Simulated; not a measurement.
# ZnSe (P4/nmm): convergence test of the plane-wave cutoff in Python

How high a cutoff does ZnSe (P4/nmm) need? A script is to give a convergence test of the plane-wave cutoff; the system is ZnSe (P4/nmm).

Computed with an electronic-structure code through its Python package. Level of theory: DFT r2SCAN, plane waves, PAW.

## Step 1: The structure

Symmetry: P4/nmm, No. 129, tetragonal system. Conventional cell: a = 4.108 Å, b = 4.108 Å, c = 6.070 Å, α = 90.00°, β = 90.00°, γ = 90.00°. Zn (site symmetry -4m2) is surrounded by 4 Se at 2.54 Å and 4 Zn at 2.90 Å. Around Se (site symmetry 4mm) lie 4 Zn at 2.54 Å.

No structure file is read: the coordinates are typed or built in the script.

## Step 2: The code

Input file ecut_znse.py:

```python
import dft as az
import matplotlib.pyplot as plt


def main() -> None:
    lattice = az.Lattice.of(
        (4.107702, 0.0, 0.0),
        (0.0, 4.107702, 0.0),
        (0.0, 0.0, 6.07035),
    )
    sites = [
        ('Zn', (0.0, 0.0, 0.0)),
        ('Zn', (0.5, 0.5, 0.0)),
        ('Se', (0.0, 0.5, 0.24628)),
        ('Se', (0.5, 0.0, 0.75372)),
    ]
    crystal = az.Crystal(lattice=lattice)
    for symbol, position in sites:
        crystal = crystal.atom(symbol, position)

    base = crystal.calculation()
    base = base.functional('r2SCAN')
    base = base.kpoints(spacing=0.36).occupations('Fixed')

    rows = []
    for value in [300, 400, 500, 600]:
        rep = base.basis(value).run().report
        rows.append((value, rep['free_energy_ev'] / len(rep['lattice']['sites']), rep['n_iterations'], rep['n_pw']))

    print(' cutoff (eV)   F/atom (eV)    iterations   plane waves')
    for row in rows:
        print(f'{str(row[0]):>12s}  {row[1]:12.5f}  {row[2]:12d}  {row[3]:12d}')

    for row in rows[:-1]:
        shift = 1000 * (row[1] - rows[-1][1])
        print(f'{row[0]}: {shift:+.2f} meV/atom' + ('  (within 5 meV)' if abs(shift) < 5 else ''))
    plt.figure(figsize=(4.5, 3))
    plt.plot([str(row[0]) for row in rows], [1000 * (row[1] - rows[-1][1]) for row in rows], 'o-')
    plt.xlabel('cutoff (eV)')
    plt.ylabel('F - F(last) (meV/atom)')
    plt.tight_layout()
    plt.savefig('ecut.png', dpi=100)


if __name__ == '__main__':
    main()
```

## Step 3: The input behind the calls

The engine receives this input (first run):

```yaml
crystal:
  lattice:
    - [4.107702, 0.0, 0.0]
    - [0.0, 4.107702, 0.0]
    - [0.0, 0.0, 6.07035]
  atoms:
    - { symbol: Zn, position: [0.0, 0.0, 0.0] }
    - { symbol: Zn, position: [0.5, 0.5, 0.0] }
    - { symbol: Se, position: [0.0, 0.5, 0.24628] }
    - { symbol: Se, position: [0.5, 0.0, 0.75372] }
basis:
  ecutwfc: 300.0
kpoints:
  mp_grid:
    kspacing: 0.36
hamiltonian:
  xc: r2scan
scf:
  occupations:
    method: fixed
```

## Step 4: Running it

The run is started by

```bash
> python ecut_znse.py
```

The program printed:

```text
DeckWarning: basis.ecutwfc = 300 eV is below the records' recommended 500 eV, and the density's cutoff is lower with it unless basis.ecutrho_ratio is high enough to keep the records' density cutoff: compare with a run at a higher cutoff
DeckWarning: basis.ecutwfc = 400 eV is below the records' recommended 500 eV, and the density's cutoff is lower with it unless basis.ecutrho_ratio is high enough to keep the records' density cutoff: compare with a run at a higher cutoff
 cutoff (eV)   F/atom (eV)    iterations   plane waves
         300   -4402.48000             8          1221
         400   -4402.54659             8          1835
         500   -4402.54960             8          2591
         600   -4402.54999             8          3429
300: +70.00 meV/atom
400: +3.40 meV/atom  (within 5 meV)
500: +0.39 meV/atom  (within 5 meV)
```

(Warnings from the package without file and line.)

Run time: 23 s. Hardware: 1 thread of Arm Neoverse V1, shared host; peak memory 0.71 GiB.

## Step 5: What changed from run to run

The engine's inputs for the other runs:

Run 2, against run 1:

```diff
@@ -12 +12 @@
-  ecutwfc: 300.0
+  ecutwfc: 400.0
```

Run 3, against run 1:

```diff
@@ -12 +12 @@
-  ecutwfc: 300.0
+  ecutwfc: 500.0
```

Run 4, against run 1:

```diff
@@ -12 +12 @@
-  ecutwfc: 300.0
+  ecutwfc: 600.0
```

## Step 6: The engine's runs

From the records of these 4 runs:

```csv
run,cutoff (eV),energy from run 4 (meV/atom),gap on the mesh (eV),SCF cycles,CPU time (s)
1,300,70.00,2.43,8,3
2,400,3.40,2.42,8,4.2
3,500,0.39,2.42,8,5.6
4,600,0.00,2.42,8,8.3
```

## Step 7: Summary of results

```
                              quantity           value
                         runs compared               4
       last run but one, from the last  +0.39 meV/atom
within 5 meV/atom of the last run from             400
```

What this shows: Runs 1, 2: each has a cutoff under the recommended one, so what rests on them isn't a property of the system. From 400 eV on it stays within 5 meV an atom of the value at 600 eV; the first row (300 eV) is off by 70.0 meV and the last but one by 0.39 meV. The energy falls steadily, as expected when plane waves are added. The last run costs about 2.8 times the first. This cell is a computed structure, which may not be the phase found in nature. Shifts are counted from the last row, which is itself no proven limit.
